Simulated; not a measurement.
**PbSe: energies, forces and stress near the listed structure**

A set of self-consistent runs on PbSe under random distortions, swapped elements, to map its energy surface near the listed cell.

Method: DFT r2SCAN, scalar-relativistic, plane waves, PAW.

1 further run of the same task is left out (set aside as unsound or not needed).

## 1. The system as given

The structure is cubic, space group Pm-3m (No. 221). The conventional cell has a = 3.784 Å, b = 3.784 Å, c = 3.784 Å, α = 90.00°, β = 90.00°, γ = 90.00°. Around Pb (site symmetry m-3m) lie 8 Se at 3.28 Å. Se (site symmetry m-3m) is surrounded by 8 Pb at 3.28 Å.

Coordinates:

```cif
data_structure
_symmetry_space_group_name_H-M 'Pm-3m'
_symmetry_Int_Tables_number 221
_cell_length_a 3.7843
_cell_length_b 3.7843
_cell_length_c 3.7843
_cell_angle_alpha 90.000
_cell_angle_beta 90.000
_cell_angle_gamma 90.000
_cell_volume 54.20
loop_
_atom_site_label
_atom_site_type_symbol
_atom_site_symmetry_multiplicity
_atom_site_Wyckoff_symbol
_atom_site_fract_x
_atom_site_fract_y
_atom_site_fract_z
_atom_site_occupancy
Pb1 Pb 1 a 0.00000 0.00000 0.00000 1
Se1 Se 1 b 0.50000 0.50000 0.50000 1
```

The structure comes from the Materials Project (structure only).

## 2. A random distortion, cell strained

What differs from the listed cell: strain xx, yy, zz, yz, xz, xy = -1.3, -1.5, +1.1, -2.5, -3.0, +2.6 %; atoms moved by 0.10 Å root mean square, at most 0.10 Å.

The input, input.yaml:

```yaml
crystal:
  lattice:
    - [3.7363746403, 0.0979760966, -0.11352966]
    - [0.0979760966, 3.725665009, -0.0953649144]
    - [-0.11352966, -0.0953649144, 3.8266685632]
  atoms:
    - { symbol: Pb, position: [-0.0147450455, -0.0016224835, 0.021869175] }
    - { symbol: Se, position: [0.5147450455, 0.5016224835, 0.478130825] }
basis:
  ecutwfc: 500
kpoints:
  mp_grid: { grid: [10, 10, 10] }
hamiltonian:
  xc: r2scan
scf:
  occupations: { method: gaussian, width: 0.1 }
output:
  forces: true
  stress: true
  eigenvalues: true
```

On the command line:

```
> dft run input.yaml --threads 1 --pin off --max-ram 2560MiB --backend cpu --events-out ev --progress --plain --runs-dir out
```

Log, shortened:

```text
Warning: RAYON_NUM_THREADS=1 ignored (pool sized by the plan → 1); use --threads N
[...]
Pseudopotentials: kind: paw
Pseudopotential: Pb, paw, valence charge 14, recommended cutoff 500 eV (meta_gga), Pb.paw
Pseudopotential: Se, paw, valence charge 16, recommended cutoff 500 eV (meta_gga), Se.paw
Functional definition: r2SCAN
[...]
Crystal: 2 atoms, lattice volume = 53.152 Å³
Basis set: ecut = 500 eV, 1343 PW (Γ), exchange–correlation on 120×120×120 points (64 copies of the dense FFT grid, shifted against one another)
Bands: 19, of which v1, the nominal top of the filled ones, is band 15 counted from 1 (14 counted from 0)
Symmetry: 1 space group operations
Space group: P1 (ITA 1), of the structure as read, at distance tolerance 3.8e-5 Å
k-points: 504 of 1000 (time reversal used)
[...]
SCF iter   1: F=—  HF=-17399.831779 eV  |F-HF|=—  |Δ(HF+E_count)|=         —  Δρ=7.77e-3  dr2=5.23e-2  dr2_τ=4.84e-3  ethr=1.77e-3  ⟨swp⟩=5.9  Hψ=47472  notcnv=0
[...]
SCF iter   7: F=-17399.828764 eV  HF=-17399.828764 eV  |F-HF|=2.16e-8  |Δ(HF+E_count)|=   5.05e-7  Δρ=7.20e-6  dr2=2.96e-8  dr2_τ=6.29e-10  ethr=3.33e-10  ⟨swp⟩=7.0  Hψ=49092  notcnv=0
[...]
SCF converged after 7 iterations
Free energy (F): -17399.828764 eV
[...]
E sigma→0 (E₀):  -17399.827916 eV
Entropy (-TS):   -0.001697 eV (-0.849 meV/atom)
Fermi energy:    9.697326 eV
[...]
--- Forces (eV/Å), atoms counted from 1 ---
  atom   1  Pb    -0.10508124    -0.02260292     0.18171046
  atom   2  Se     0.10509649     0.02261107    -0.18173241
[...]
--- Stress (GPa, compression-positive) ---
        1.481641      -0.049090      -0.080234
       -0.049090       1.596784       0.055297
       -0.080234       0.055297      -0.246772
  P = ⅓ Tr σ = 0.9439 GPa (9.439 kbar)
--- Band table (eV; the first three rows and the last of 504) ---
  k-point 0: bands = ["-37.8739", "-37.8737", "-37.8581", "-37.8539", "-37.8500", "-7.9899", "-7.9693", "-7.8310", "-7.8159", "-7.8145", "-4.2028", "2.6214", "7.7103", "7.9305", "8.4723", "14.7225", "15.2190", "15.8455", "16.5976"]
[...]
```

Wall time 3.1 min (1 thread of an x86-64 CPU, shared host); peak memory 0.98 GiB.

Sizes of the forces (eV/Å): Pb1 0.21, Se2 0.21.

## 3. One element swapped, cell strained: Se → Te, first probe

What differs from the listed cell: Te takes all sites of Se, and lengths are scaled by 1.041 as a first guess of the size; strain xx, yy, zz, yz, xz, xy = +1.7, +1.7, +1.7, +0.0, +0.0, +0.0 %.

The input, input.yaml:

```yaml
crystal:
  lattice:
    - [4.0044834969, 0.0, 0.0]
    - [0.0, 4.0044834969, 0.0]
    - [0.0, 0.0, 4.0044834969]
  atoms:
    - { symbol: Pb, position: [0.0, 0.0, 0.0] }
    - { symbol: Te, position: [0.5, 0.5, 0.5] }
basis:
  ecutwfc: 500
kpoints:
  mp_grid: { grid: [4, 4, 4] }
hamiltonian:
  xc: r2scan
scf:
  occupations: { method: gaussian, width: 0.1 }
output:
  forces: true
  stress: true
  eigenvalues: true
```

On the command line:

```
> dft run input.yaml --threads 1 --pin off --max-ram 2560MiB --backend cpu --events-out ev --progress --plain --runs-dir out
```

Log, shortened:

```text
[...]
SCF converged after 7 iterations
Free energy (F): -18916.037296 eV
[...]
E sigma→0 (E₀):  -18916.034849 eV
Entropy (-TS):   -0.004895 eV (-2.448 meV/atom)
Fermi energy:    9.652774 eV
[...]
--- Forces (eV/Å), atoms counted from 1 ---
  atom   1  Pb    -0.00000000     0.00000000     0.00000000
  atom   2  Te     0.00000000     0.00000000     0.00000000
[...]
--- Stress (GPa, compression-positive) ---
        0.229681       0.000000       0.000000
        0.000000       0.229681       0.000000
        0.000000       0.000000       0.229681
  P = ⅓ Tr σ = 0.2297 GPa (2.297 kbar)
--- Band table (eV; the first three rows and the last of 10) ---
  k-point 0: bands = ["-27.3980", "-27.3980", "-27.3968", "-27.3968", "-27.3968", "-8.5201", "-8.5201", "-8.4329", "-8.4329", "-8.4329", "-3.0593", "2.5897", "7.8674", "7.8674", "7.8674", "13.9962", "13.9962", "15.0107", "15.0107"]
[...]
```

It took 6.5 s on 1 thread of an x86-64 CPU, shared host; peak memory 0.44 GiB.

## 4. One element swapped, cell strained: Se → Te

Edit input.yaml of step 3 so:

```diff
@@ -11,3 +11,3 @@
 kpoints:
-  mp_grid: { grid: [4, 4, 4] }
+  mp_grid: { grid: [10, 10, 10] }
 hamiltonian:
```

On the command line:

```
> dft run input.yaml --threads 1 --pin off --max-ram 2560MiB --backend cpu --events-out ev --progress --plain --runs-dir out
```

Log, shortened:

```text
Warning: RAYON_NUM_THREADS=1 ignored (pool sized by the plan → 1); use --threads N
[...]
[... 2 set-up lines as earlier in the session ...]
Pseudopotential: Te, paw, valence charge 16, recommended cutoff 500 eV (meta_gga), Te.paw
[... 1 set-up line as earlier in the session ...]
[...]
Crystal: 2 atoms, lattice volume = 64.215 Å³
Basis set: ecut = 500 eV, 1647 PW (Γ), exchange–correlation on 120×120×120 points (64 copies of the dense FFT grid, shifted against one another)
Bands: 19, of which v1, the nominal top of the filled ones, is band 15 counted from 1 (14 counted from 0)
Symmetry: 48 space group operations
Space group: Pm-3m (ITA 221), of the structure as read, at distance tolerance 4.0e-5 Å
k-points: 56 of 1000
[...]
SCF iter   1: F=—  HF=-18916.130177 eV  |F-HF|=—  |Δ(HF+E_count)|=         —  Δρ=5.43e-3  dr2=2.53e-2  dr2_τ=1.52e-3  ethr=1.77e-3  ⟨swp⟩=6.6  Hψ=5637  notcnv=0
[...]
SCF iter   7: F=-18916.132381 eV  HF=-18916.132381 eV  |F-HF|=4.33e-9  |Δ(HF+E_count)|=   1.96e-7  Δρ=4.54e-6  dr2=1.61e-8  dr2_τ=4.95e-10  ethr=3.33e-10  ⟨swp⟩=7.1  Hψ=5460  notcnv=0
[...]
SCF converged after 7 iterations
Free energy (F): -18916.132381 eV
[...]
E sigma→0 (E₀):  -18916.128855 eV
Entropy (-TS):   -0.007052 eV (-3.526 meV/atom)
Fermi energy:    9.397357 eV
[...]
--- Forces (eV/Å), atoms counted from 1 ---
  atom   1  Pb    -0.00000000     0.00000000     0.00000000
  atom   2  Te     0.00000000     0.00000000     0.00000000
[...]
--- Stress (GPa, compression-positive) ---
       -0.509172      -0.000000       0.000000
       -0.000000      -0.509172       0.000000
        0.000000       0.000000      -0.509172
  P = ⅓ Tr σ = -0.5092 GPa (-5.092 kbar)
--- Band table (eV; the first three rows and the last of 56) ---
  k-point 0: bands = ["-27.5760", "-27.5760", "-27.5749", "-27.5749", "-27.5749", "-8.4233", "-8.4233", "-8.3380", "-8.3380", "-8.3380", "-3.1150", "2.5892", "7.8173", "7.8173", "7.8173", "13.9743", "13.9743", "15.0088", "15.0088"]
[...]
```

Run time: 17 s. Hardware: 1 thread of an x86-64 CPU, shared host; peak memory 0.51 GiB.

## 5. Variant: xc_grid 3, scf.algorithm direct_min

Edit input.yaml of step 4 so:

```diff
@@ -10,2 +10,3 @@
   ecutwfc: 500
+  xc_grid: 3
 kpoints:
@@ -16,5 +17,6 @@
   occupations: { method: gaussian, width: 0.1 }
+  algorithm: direct_min
 output:
   forces: true
+  eigenvalues: true
   stress: true
-  eigenvalues: true
```

On the command line:

```
> dft run input.yaml --threads 1 --pin off --max-ram 2560MiB --backend cpu --events-out ev --progress --plain --runs-dir out
```

Log, shortened:

```text
Warning: RAYON_NUM_THREADS=1 ignored (pool sized by the plan → 1); use --threads N
[...]
[... 4 set-up lines as earlier in the session ...]
[...]
Crystal: 2 atoms, lattice volume = 64.215 Å³
Basis set: ecut = 500 eV, 1647 PW (Γ), exchange–correlation on 90×90×90 points (27 copies of the dense FFT grid, shifted against one another)
Bands: 19, of which v1, the nominal top of the filled ones, is band 15 counted from 1 (14 counted from 0)
[... 2 set-up lines as earlier in the session ...]
k-points: 56 of 1000
[...]
SCF converged after 6 iterations
Stability not checked: this state was not tested for a lower state beside it, because a direct minimisation reached the state, and no test of it is asked (direct_minimisation; see scf.lower_state_search)
Free energy (F): -18916.132380 eV
[...]
E sigma→0 (E₀):  -18916.128854 eV
Entropy (-TS):   -0.007052 eV (-3.526 meV/atom)
Fermi energy:    9.397328 eV
[...]
--- Forces (eV/Å), atoms counted from 1 ---
  atom   1  Pb     0.00000000    -0.00000000    -0.00000000
  atom   2  Te    -0.00000000    -0.00000000     0.00000000
[...]
--- Stress (GPa, compression-positive) ---
       -0.508704       0.000000       0.000000
        0.000000      -0.508704       0.000000
        0.000000       0.000000      -0.508704
  P = ⅓ Tr σ = -0.5087 GPa (-5.087 kbar)
--- Band table (eV; the first three rows and the last of 56) ---
  k-point 0: bands = ["-27.5760", "-27.5760", "-27.5749", "-27.5749", "-27.5749", "-8.4233", "-8.4233", "-8.3380", "-8.3380", "-8.3380", "-3.1151", "2.5892", "7.8173", "7.8173", "7.8173", "13.9743", "13.9743", "15.0088", "15.0088"]
[...]
```

It took 50 s on 1 thread of an x86-64 CPU, shared host; peak memory 0.52 GiB.

| run | ending | energy change | pressure (GPa) | gap (eV) | force (eV/Å) | cycles | time |
| --- | --- | --- | --- | --- | --- | --- | --- |
| step 4 | converged | 0 | -0.5 | 0.00 | 0.00 | 7 | 17 s |
| variant | converged | 0.0 meV/atom | -0.5 | 0.00 | 0.00 | 6 | 50 s |

Changing the numerical grids and solver leaves the energy as it was (0.0 meV/atom). Cost: 6 SCF cycles against 7, 50 s against 17 s.

## 6. Random moves and strain, cell strained

The change: strain xx, yy, zz, yz, xz, xy = +1.0, +3.4, +2.1, -3.0, +1.9, -0.7 %; atoms moved by 0.15 Å root mean square, at most 0.15 Å.

The input, input.yaml:

```yaml
crystal:
  lattice:
    - [3.8219381607, -0.0256955464, 0.0717885883]
    - [-0.0256955464, 3.913670126, -0.11352966]
    - [0.0717885883, -0.11352966, 3.8648902154]
  atoms:
    - { symbol: Pb, position: [-0.0224029562, 0.0316331433, 0.0082762513] }
    - { symbol: Se, position: [0.5224029562, 0.4683668567, 0.4917237487] }
basis:
  ecutwfc: 500
kpoints:
  mp_grid: { grid: [10, 10, 10] }
hamiltonian:
  xc: r2scan
scf:
  occupations: { method: gaussian, width: 0.1 }
output:
  forces: true
  stress: true
  eigenvalues: true
```

On the command line:

```
> dft run input.yaml --threads 1 --pin off --max-ram 2560MiB --backend cpu --events-out ev --progress --plain --runs-dir out
```

Log, shortened:

```text
Warning: RAYON_NUM_THREADS=1 ignored (pool sized by the plan → 1); use --threads N
[...]
[... 4 set-up lines as earlier in the session ...]
[...]
Crystal: 2 atoms, lattice volume = 57.739 Å³
Basis set: ecut = 500 eV, 1443 PW (Γ), exchange–correlation on 120×120×120 points (64 copies of the dense FFT grid, shifted against one another)
Bands: 19, of which v1, the nominal top of the filled ones, is band 15 counted from 1 (14 counted from 0)
[... 1 set-up line as earlier in the session ...]
Space group: P1 (ITA 1), of the structure as read, at distance tolerance 3.9e-5 Å
k-points: 504 of 1000 (time reversal used)
[...]
SCF iter   1: F=—  HF=-17399.834762 eV  |F-HF|=—  |Δ(HF+E_count)|=         —  Δρ=8.03e-3  dr2=6.72e-2  dr2_τ=5.32e-3  ethr=1.77e-3  ⟨swp⟩=6.0  Hψ=48011  notcnv=0
[...]
SCF iter   7: F=-17399.822887 eV  HF=-17399.822887 eV  |F-HF|=3.02e-8  |Δ(HF+E_count)|=   7.22e-7  Δρ=8.98e-6  dr2=5.60e-8  dr2_τ=9.45e-10  ethr=3.33e-10  ⟨swp⟩=7.0  Hψ=48766  notcnv=0
[...]
SCF converged after 7 iterations
Free energy (F): -17399.822887 eV
[...]
E sigma→0 (E₀):  -17399.821982 eV
Entropy (-TS):   -0.001809 eV (-0.904 meV/atom)
Fermi energy:    8.474949 eV
[...]
--- Forces (eV/Å), atoms counted from 1 ---
  atom   1  Pb    -0.17109022     0.30351230     0.05843687
  atom   2  Se     0.17110825    -0.30354290    -0.05843498
[...]
--- Stress (GPa, compression-positive) ---
       -1.655873      -0.524384      -0.356044
       -0.524384      -2.863559       0.387000
       -0.356044       0.387000      -2.926200
  P = ⅓ Tr σ = -2.4819 GPa (-24.819 kbar)
--- Band table (eV; the first three rows and the last of 504) ---
  k-point 0: bands = ["-38.9578", "-38.9540", "-38.9499", "-38.9384", "-38.9382", "-9.1878", "-9.1727", "-9.0651", "-9.0560", "-9.0412", "-4.9148", "1.2341", "6.6978", "7.1075", "7.3151", "13.0052", "13.5704", "14.6747", "15.1199"]
[...]
```

It took 3.2 min on 1 thread of an x86-64 CPU, shared host; peak memory 0.99 GiB.

## 7. One element swapped, cell strained: Se → S, first probe

What differs from the listed cell: S takes all sites of Se, and lengths are scaled by 0.966 as a first guess of the size; strain xx, yy, zz, yz, xz, xy = -0.4, -0.4, -0.4, +0.0, +0.0, +0.0 %.

The input, input.yaml:

```yaml
crystal:
  lattice:
    - [3.6409977754, 0.0, 0.0]
    - [0.0, 3.6409977754, 0.0]
    - [0.0, 0.0, 3.6409977754]
  atoms:
    - { symbol: Pb, position: [0.0, 0.0, 0.0] }
    - { symbol: S, position: [0.5, 0.5, 0.5] }
basis:
  ecutwfc: 500
kpoints:
  mp_grid: { grid: [6, 6, 6] }
hamiltonian:
  xc: r2scan
scf:
  occupations: { method: gaussian, width: 0.1 }
output:
  forces: true
  stress: true
  eigenvalues: true
```

On the command line:

```
> dft run input.yaml --threads 1 --pin off --max-ram 2560MiB --backend cpu --events-out ev --progress --plain --runs-dir out
```

Log, shortened:

```text
Warning: RAYON_NUM_THREADS=1 ignored (pool sized by the plan → 1); use --threads N
[...]
[... 2 set-up lines as earlier in the session ...]
Pseudopotential: S, paw, valence charge 6, recommended cutoff 500 eV (meta_gga), S.paw
[... 1 set-up line as earlier in the session ...]
[...]
Crystal: 2 atoms, lattice volume = 48.268 Å³
Basis set: ecut = 500 eV, 1237 PW (Γ), exchange–correlation on 108×108×108 points (64 copies of the dense FFT grid, shifted against one another)
Bands: 14, of which v1, the nominal top of the filled ones, is band 10 counted from 1 (9 counted from 0)
[... 1 set-up line as earlier in the session ...]
Space group: Pm-3m (ITA 221), of the structure as read, at distance tolerance 3.6e-5 Å
k-points: 20 of 216
[...]
SCF iter   1: F=—  HF=-12827.464978 eV  |F-HF|=—  |Δ(HF+E_count)|=         —  Δρ=6.94e-3  dr2=2.60e-2  dr2_τ=4.15e-3  ethr=1.77e-3  ⟨swp⟩=6.6  Hψ=1720  notcnv=0
[...]
SCF iter   6: F=-12827.471412 eV  HF=-12827.471412 eV  |F-HF|=1.94e-8  |Δ(HF+E_count)|=   4.55e-7  Δρ=5.21e-6  dr2=2.54e-8  dr2_τ=2.85e-9  ethr=5.00e-10  ⟨swp⟩=6.9  Hψ=1475  notcnv=0
[...]
SCF converged after 6 iterations
Free energy (F): -12827.471412 eV
[...]
E sigma→0 (E₀):  -12827.470340 eV
Entropy (-TS):   -0.002143 eV (-1.072 meV/atom)
Fermi energy:    8.972410 eV
[...]
--- Forces (eV/Å), atoms counted from 1 ---
  atom   1  Pb    -0.00000000    -0.00000000    -0.00000000
  atom   2  S      0.00000000    -0.00000000     0.00000000
[...]
--- Stress (GPa, compression-positive) ---
       -0.320645       0.000000       0.000000
       -0.000000      -0.320645       0.000000
        0.000000      -0.000000      -0.320645
  P = ⅓ Tr σ = -0.3206 GPa (-3.206 kbar)
--- Band table (eV; the first three rows and the last of 20) ---
  k-point 0: bands = ["-8.6851", "-8.6851", "-8.4637", "-8.4637", "-8.4637", "-4.7982", "2.1311", "7.2397", "7.2397", "7.2397", "14.9064", "14.9064", "15.9435", "15.9435"]
[...]
```

Run time: 6.2 s. Hardware: 1 thread of an x86-64 CPU, shared host; peak memory 0.39 GiB.

## 8. Substitution of an element, cell strained: Se → S

Edit input.yaml of step 7 so:

```diff
@@ -11,3 +11,3 @@
 kpoints:
-  mp_grid: { grid: [6, 6, 6] }
+  mp_grid: { grid: [12, 12, 12] }
 hamiltonian:
```

On the command line:

```
> dft run input.yaml --threads 1 --pin off --max-ram 2560MiB --backend cpu --events-out ev --progress --plain --runs-dir out
```

Log, shortened:

```text
Warning: RAYON_NUM_THREADS=1 ignored (pool sized by the plan → 1); use --threads N
[...]
[... 4 set-up lines as earlier in the session ...]
[...]
Crystal: 2 atoms, lattice volume = 48.268 Å³
Basis set: ecut = 500 eV, 1237 PW (Γ), exchange–correlation on 108×108×108 points (64 copies of the dense FFT grid, shifted against one another)
Bands: 14, of which v1, the nominal top of the filled ones, is band 10 counted from 1 (9 counted from 0)
[... 2 set-up lines as earlier in the session ...]
k-points: 84 of 1728
[...]
SCF iter   1: F=—  HF=-12827.467644 eV  |F-HF|=—  |Δ(HF+E_count)|=         —  Δρ=7.06e-3  dr2=2.84e-2  dr2_τ=4.30e-3  ethr=1.77e-3  ⟨swp⟩=6.5  Hψ=7165  notcnv=0
[...]
SCF iter   7: F=-12827.473656 eV  HF=-12827.473656 eV  |F-HF|=4.84e-10  |Δ(HF+E_count)|=   1.24e-7  Δρ=1.81e-6  dr2=1.90e-9  dr2_τ=1.07e-10  ethr=5.00e-10  ⟨swp⟩=4.2  Hψ=6068  notcnv=0
[...]
SCF converged after 7 iterations
Free energy (F): -12827.473656 eV
[...]
E sigma→0 (E₀):  -12827.472706 eV
Entropy (-TS):   -0.001900 eV (-0.950 meV/atom)
Fermi energy:    8.918969 eV
[...]
--- Forces (eV/Å), atoms counted from 1 ---
  atom   1  Pb    -0.00000000     0.00000000     0.00000000
  atom   2  S      0.00000000     0.00000000     0.00000000
[...]
--- Stress (GPa, compression-positive) ---
       -0.221400       0.000000       0.000000
        0.000000      -0.221400       0.000000
        0.000000       0.000000      -0.221400
  P = ⅓ Tr σ = -0.2214 GPa (-2.214 kbar)
--- Band table (eV; the first three rows and the last of 84) ---
  k-point 0: bands = ["-8.6855", "-8.6855", "-8.4642", "-8.4642", "-8.4642", "-4.7964", "2.1318", "7.2418", "7.2418", "7.2418", "14.9064", "14.9064", "15.9438", "15.9438"]
[...]
```

It took 16 s on 1 thread of an x86-64 CPU, shared host; peak memory 0.46 GiB.

## 9. Summary of results

```
step                                               case  energy (meV/atom)  pressure (GPa)  largest force (eV/Å)  gap on the mesh (eV)
   2                 a random distortion, cell strained               +0.0             0.9                  0.21                  0.00
   4        one element swapped, cell strained: Se → Te                n/a            -0.5                  0.00                  0.00
   6             random moves and strain, cell strained               +3.0            -2.5                  0.35                  0.00
   8  substitution of an element, cell strained: Se → S                n/a            -0.2                  0.00                  0.00
```

Energies are counted from step 2, with the smearing taken to zero. Other atoms or functionals have another zero of energy (n/a). A gap of 0.00 means none on the mesh at this level.

What this shows: Among the distorted cells of the listed formula and level the largest force, 0.35 eV/Å, comes in step 6, shared by 2 atoms. The distorted cells of the listed formula and level show no gap on the mesh. Spin-orbit coupling is left out for Pb, Te.
